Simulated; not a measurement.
# LiHF2: single points about a listed cell

A set of self-consistent runs on LiHF2 under moves of single atoms, random distortions, further strains and shifts, distortions that keep the symmetry, to map its energy surface near the listed cell.

Method: DFT PBEsol, scalar-relativistic, plane waves, PAW.

## 1. The system as given

The structure is monoclinic, space group C2/m (No. 12). Conventional cell: a = 5.095 Å, b = 3.070 Å, c = 4.903 Å, α = 90.00°, β = 121.02°, γ = 90.00°. Li (site symmetry 2/m) has 6 F at 2.00 to 2.04 Å as nearest neighbours. H (site symmetry 2/m) is surrounded by 2 F at 1.14 Å. F (site symmetry m) is surrounded by 1 H at 1.14 Å.

Structure file:

```
Li H F
1.0
     2.54750   -1.53490    0.00000
     2.54750    1.53490    0.00000
    -2.52694    0.00000    4.20152
Li H F
1 1 2
Direct
  0.00000 0.00000 0.00000
  0.00000 0.00000 0.50000
  0.20980 0.20980 0.75070
  0.79020 0.79020 0.24930
```

The structure comes from the Materials Project (structure only).

## 2. A change within the space group

Against the listed cell: strain xx, yy, zz, yz, xz, xy = +5.8, +0.4, +7.1, +0.0, +1.8, +0.0 %; atoms moved by 0.10 Å root mean square, at most 0.14 Å.

Contents of input.yaml:

```yaml
crystal:
  lattice:
    - [2.6948686436, -1.5417599985, 0.0461606275]
    - [2.6948686436, 1.5417599985, 0.0461606275]
    - [-2.596996168, 0.0, 4.4544598467]
  atoms:
    - { symbol: Li, position: [0.0, 0.0, 0.0] }
    - { symbol: H, position: [0.0, 0.0, 0.5] }
    - { symbol: F, position: [0.1775043096, 0.1775043096, 0.7355719034] }
    - { symbol: F, position: [0.8224956904, 0.8224956904, 0.2644280966] }
basis:
  ecutwfc: 420
kpoints:
  mp_grid: { grid: [10, 10, 6] }
hamiltonian:
  xc: pbesol
scf:
  occupations: { method: gaussian, width: 0.02 }
output:
  forces: true
  stress: true
  eigenvalues: true
```

The log of the run, cut to the lines that bear on the results:

```text
Warning: RAYON_NUM_THREADS=1 ignored (pool sized by the plan → 1); use --threads N
[...]
Pseudopotentials: kind: paw
Pseudopotential: Li, paw, valence charge 3, recommended cutoff 420 eV (normal), Li.paw
Pseudopotential: H, paw, valence charge 1, recommended cutoff 420 eV (normal), H.paw
Pseudopotential: F, paw, valence charge 7, recommended cutoff 420 eV (normal), F.paw
Functional definition: PBEsol
[...]
Crystal: 4 atoms, lattice volume = 37.385 Å³
Basis set: ecut = 420 eV, 723 PW (Γ), exchange–correlation on 48×48×72 points (8 copies of the dense FFT grid, shifted against one another)
Bands: 13, of which v1, the nominal top of the filled ones, is band 9 counted from 1 (8 counted from 0)
Symmetry: 4 space group operations
Space group: C2/m (ITA 12), of the structure as read, at distance tolerance 3.3e-5 Å
k-points: 172 of 600
[...]
SCF iter   1: F=—  HF=-1823.162426 eV  |F-HF|=—  |Δ(HF+E_count)|=         —  Δρ=1.05e-2  dr2=2.36e-2  ethr=1.77e-3  ⟨swp⟩=6.0  Hψ=11482  notcnv=0
[...]
SCF iter   6: F=-1823.155966 eV  HF=-1823.155966 eV  |F-HF|=2.97e-9  |Δ(HF+E_count)|=   1.34e-7  Δρ=3.30e-6  dr2=1.67e-9  ethr=4.57e-10  ⟨swp⟩=2.9  Hψ=8473  notcnv=0
[...]
SCF converged after 6 iterations
Free energy (F): -1823.155966 eV
[...]
E sigma→0 (E₀):  -1823.155966 eV
Fermi energy:    2.181613 eV
[...]
--- Forces (eV/Å), atoms counted from 1 ---
  atom   1  Li     0.00000000     0.00000000     0.00000000
  atom   2  H     -0.00000000     0.00000000     0.00000000
  atom   3  F      0.20198269    -0.00000000     1.16414525
  atom   4  F     -0.20198269     0.00000000    -1.16414525
[...]
--- Stress (GPa, compression-positive) ---
       -4.021665       0.000000      -0.510223
        0.000000      -2.351720      -0.000000
       -0.510224      -0.000000       0.174191
  P = ⅓ Tr σ = -2.0664 GPa (-20.664 kbar)
--- Band table (eV; the first three rows and the last of 172) ---
  k-point 0: bands = ["-42.3516", "-22.5354", "-21.0577", "-7.1068", "-2.2631", "-2.0436", "-2.0396", "-2.0180", "-1.8259", "5.9788", "10.4234", "13.6047", "16.6618"]
[...]
```

Wall time 3.6 s (1 thread of an x86-64 CPU, shared host); peak memory 0.39 GiB.

## 3. A random distortion, cell strained

Against the listed cell: strain xx, yy, zz, yz, xz, xy = -3.0, -3.3, -3.9, -0.7, +0.3, -1.0 %; atoms moved by 0.10 Å root mean square, at most 0.12 Å.

Contents of input.yaml:

```yaml
crystal:
  lattice:
    - [2.4865220098, -1.5090162395, 0.0186026271]
    - [2.4558240298, 1.4580663195, -0.0037762003]
    - [-2.4390103346, -0.0053596408, 4.0287107354]
  atoms:
    - { symbol: Li, position: [-0.0189983293, -0.019122116, -0.0022682267] }
    - { symbol: H, position: [0.021030978, -0.0269786956, 0.5109769798] }
    - { symbol: F, position: [0.1858118021, 0.2531061323, 0.7498856288] }
    - { symbol: F, position: [0.8121555492, 0.7929946793, 0.2414056182] }
basis:
  ecutwfc: 420
kpoints:
  mp_grid: { grid: [10, 10, 6] }
hamiltonian:
  xc: pbesol
scf:
  occupations: { method: gaussian, width: 0.02 }
output:
  forces: true
  stress: true
  eigenvalues: true
  populations: true
```

The log of the run, cut to the lines that bear on the results:

```text
Warning: RAYON_NUM_THREADS=1 ignored (pool sized by the plan → 1); use --threads N
[...]
Pseudopotentials: kind: paw
Pseudopotential: Li, paw, valence charge 3, recommended cutoff 420 eV (normal), Li.paw
Pseudopotential: H, paw, valence charge 1, recommended cutoff 420 eV (normal), H.paw
Pseudopotential: F, paw, valence charge 7, recommended cutoff 420 eV (normal), F.paw
Functional definition: PBEsol
[...]
Crystal: 4 atoms, lattice volume = 29.588 Å³
Basis set: ecut = 420 eV, 567 PW (Γ), exchange–correlation on 40×40×64 points (8 copies of the dense FFT grid, shifted against one another)
Bands: 13, of which v1, the nominal top of the filled ones, is band 9 counted from 1 (8 counted from 0)
Symmetry: 1 space group operations
Space group: P1 (ITA 1), of the structure as read, at distance tolerance 3.1e-5 Å
k-points: 304 of 600 (time reversal used)
[...]
SCF converged after 6 iterations
Free energy (F): -1823.078960 eV
[...]
E sigma→0 (E₀):  -1823.078960 eV
Fermi energy:    4.357101 eV
[...]
--- Forces (eV/Å), atoms counted from 1 ---
  atom   1  Li     0.60754747     0.26583448     0.04350479
  atom   2  H      0.33005118     0.40911034    -0.49686370
  atom   3  F     -0.03054827    -0.56036964     0.49168951
  atom   4  F     -0.90694878    -0.11452439    -0.03834897
[...]
--- Stress (GPa, compression-positive) ---
        8.488461       0.702020      -0.497558
        0.702021       4.023328       3.240959
       -0.497570       3.240978      18.220233
  P = ⅓ Tr σ = 10.2440 GPa (102.440 kbar)
--- Band table (eV; the first three rows and the last of 304) ---
  k-point 0: bands = ["-39.7675", "-21.4331", "-19.5759", "-5.9674", "-0.8222", "-0.6367", "-0.4367", "-0.3472", "-0.0125", "8.7267", "13.0264", "18.4158", "19.0822"]
[...]
--- Löwdin populations: 4 sites ---
  site symbol       q [e]
     0     Li      2.2193
     1      H      0.5666
     2      F      7.5538
     3      F      7.5655
  spilling = 0.005262 (of n_electrons = 18.000000)
```

Wall time 10 s (1 thread of an x86-64 CPU, shared host); peak memory 0.44 GiB.

Per atom:

```csv
atom,Löwdin electrons
Li1,2.22
H2,0.57
F3,7.55
F4,7.57
```

## 4. A distortion of lower symmetry

What differs from the listed cell: strain xx, yy, zz, yz, xz, xy = +1.6, -5.6, -3.2, -0.5, +3.8, +3.4 %; atoms moved by 0.03 Å root mean square, at most 0.04 Å.

Contents of input.yaml:

```yaml
crystal:
  lattice:
    - [2.5349361053, -1.3608496838, 0.1051165371]
    - [2.6403529686, 1.535811709, 0.0896140572]
    - [-2.406186543, -0.107992933, 3.9701134235]
  atoms:
    - { symbol: Li, position: [0.0, 0.0, 0.0] }
    - { symbol: H, position: [0.0, 0.0, 0.5] }
    - { symbol: F, position: [0.2176836182, 0.2003915037, 0.7570084563] }
    - { symbol: F, position: [0.7823163818, 0.7996084963, 0.2429915437] }
basis:
  ecutwfc: 420
kpoints:
  mp_grid: { grid: [10, 10, 6] }
hamiltonian:
  xc: pbesol
scf:
  occupations: { method: gaussian, width: 0.02 }
output:
  forces: true
  stress: true
  eigenvalues: true
```

The log of the run, cut to the lines that bear on the results:

```text
Warning: RAYON_NUM_THREADS=1 ignored (pool sized by the plan → 1); use --threads N
[...]
Pseudopotentials: kind: paw
Pseudopotential: Li, paw, valence charge 3, recommended cutoff 420 eV (normal), Li.paw
Pseudopotential: H, paw, valence charge 1, recommended cutoff 420 eV (normal), H.paw
Pseudopotential: F, paw, valence charge 7, recommended cutoff 420 eV (normal), F.paw
Functional definition: PBEsol
[...]
Crystal: 4 atoms, lattice volume = 30.398 Å³
Basis set: ecut = 420 eV, 593 PW (Γ), exchange–correlation on 40×48×64 points (8 copies of the dense FFT grid, shifted against one another)
Bands: 13, of which v1, the nominal top of the filled ones, is band 9 counted from 1 (8 counted from 0)
Symmetry: 2 space group operations
Space group: P-1 (ITA 2), of the structure as read, at distance tolerance 3.1e-5 Å
k-points: 304 of 600
[...]
SCF iter   1: F=—  HF=-1823.174802 eV  |F-HF|=—  |Δ(HF+E_count)|=         —  Δρ=1.27e-2  dr2=2.80e-2  ethr=1.77e-3  ⟨swp⟩=6.0  Hψ=20083  notcnv=0
[...]
SCF iter   6: F=-1823.166335 eV  HF=-1823.166335 eV  |F-HF|=4.25e-10  |Δ(HF+E_count)|=   3.02e-7  Δρ=3.24e-6  dr2=1.88e-9  ethr=5.27e-10  ⟨swp⟩=2.0  Hψ=13494  notcnv=0
[...]
SCF converged after 6 iterations
Free energy (F): -1823.166335 eV
[...]
E sigma→0 (E₀):  -1823.166335 eV
Fermi energy:    4.022352 eV
[...]
--- Forces (eV/Å), atoms counted from 1 ---
  atom   1  Li     0.00000000     0.00000000     0.00000000
  atom   2  H      0.00000000     0.00000000     0.00000000
  atom   3  F     -0.04239561     0.05192762    -0.78267379
  atom   4  F      0.04239561    -0.05192762     0.78267379
[...]
--- Stress (GPa, compression-positive) ---
        1.478766      -1.686612      -7.745473
       -1.686616       4.995199      -0.148993
       -7.745469      -0.148989       4.003648
  P = ⅓ Tr σ = 3.4925 GPa (34.925 kbar)
--- Band table (eV; the first three rows and the last of 304) ---
  k-point 0: bands = ["-40.0762", "-21.3421", "-19.7375", "-5.8295", "-0.9889", "-0.8464", "-0.6342", "-0.5367", "-0.2560", "8.2495", "12.4981", "17.9810", "18.9478"]
[...]
```

Run time: 5.3 s. Hardware: 1 thread of an x86-64 CPU, shared host; peak memory 0.42 GiB.

## 5. A change within the space group

Against the listed cell: strain xx, yy, zz, yz, xz, xy = +1.6, +2.8, +1.1, +0.0, +0.4, +0.0 %; atoms moved by 0.25 Å root mean square, at most 0.35 Å.

Contents of input.yaml:

```yaml
crystal:
  lattice:
    - [2.588230461, -1.5782752457, 0.0106485333]
    - [2.588230461, 1.5782752457, 0.0106485333]
    - [-2.549787481, 0.0, 4.2352413949]
  atoms:
    - { symbol: Li, position: [0.0, 0.0, 0.0] }
    - { symbol: H, position: [0.0, 0.0, 0.5] }
    - { symbol: F, position: [0.1303360336, 0.1303360336, 0.7219963625] }
    - { symbol: F, position: [0.8696639664, 0.8696639664, 0.2780036375] }
basis:
  ecutwfc: 420
kpoints:
  mp_grid: { grid: [10, 10, 6] }
hamiltonian:
  xc: pbesol
scf:
  occupations: { method: gaussian, width: 0.02 }
output:
  forces: true
  stress: true
  eigenvalues: true
```

The log of the run, cut to the lines that bear on the results:

```text
Warning: RAYON_NUM_THREADS=1 ignored (pool sized by the plan → 1); use --threads N
[...]
Pseudopotentials: kind: paw
Pseudopotential: Li, paw, valence charge 3, recommended cutoff 420 eV (normal), Li.paw
Pseudopotential: H, paw, valence charge 1, recommended cutoff 420 eV (normal), H.paw
Pseudopotential: F, paw, valence charge 7, recommended cutoff 420 eV (normal), F.paw
Functional definition: PBEsol
[...]
Crystal: 4 atoms, lattice volume = 34.687 Å³
Basis set: ecut = 420 eV, 675 PW (Γ), exchange–correlation on 48×48×72 points (8 copies of the dense FFT grid, shifted against one another)
Bands: 13, of which v1, the nominal top of the filled ones, is band 9 counted from 1 (8 counted from 0)
Symmetry: 4 space group operations
Space group: C2/m (ITA 12), of the structure as read, at distance tolerance 3.3e-5 Å
k-points: 172 of 600
[...]
SCF iter   1: F=—  HF=-1821.518964 eV  |F-HF|=—  |Δ(HF+E_count)|=         —  Δρ=1.22e-2  dr2=2.57e-2  ethr=1.77e-3  ⟨swp⟩=6.2  Hψ=11861  notcnv=0
[...]
SCF iter   6: F=-1821.514490 eV  HF=-1821.514490 eV  |F-HF|=9.64e-9  |Δ(HF+E_count)|=   1.44e-6  Δρ=4.70e-6  dr2=3.35e-9  ethr=5.56e-10  ⟨swp⟩=6.3  Hψ=10865  notcnv=0
[...]
SCF converged after 6 iterations
Free energy (F): -1821.514490 eV
[...]
E sigma→0 (E₀):  -1821.514490 eV
Fermi energy:    2.980227 eV
[...]
--- Forces (eV/Å), atoms counted from 1 ---
  atom   1  Li    -0.00000000     0.00000000     0.00000000
  atom   2  H     -0.00000000     0.00000000     0.00000000
  atom   3  F      1.54141598    -0.00000000    10.74632474
  atom   4  F     -1.54141598     0.00000000   -10.74632474
[...]
--- Stress (GPa, compression-positive) ---
        1.507747       0.000000       5.803023
        0.000000      -2.048176      -0.000000
        5.803032      -0.000000      90.620351
  P = ⅓ Tr σ = 30.0266 GPa (300.266 kbar)
--- Band table (eV; the first three rows and the last of 172) ---
  k-point 0: bands = ["-41.5950", "-23.7783", "-20.4967", "-7.9166", "-2.4390", "-2.1066", "-1.2828", "-1.2011", "-0.9512", "6.9052", "11.6956", "13.9257", "17.0858"]
[...]
```

Wall time 3.1 s (1 thread of an x86-64 CPU, shared host); peak memory 0.39 GiB.

(Part 1 of 2 ends here.)
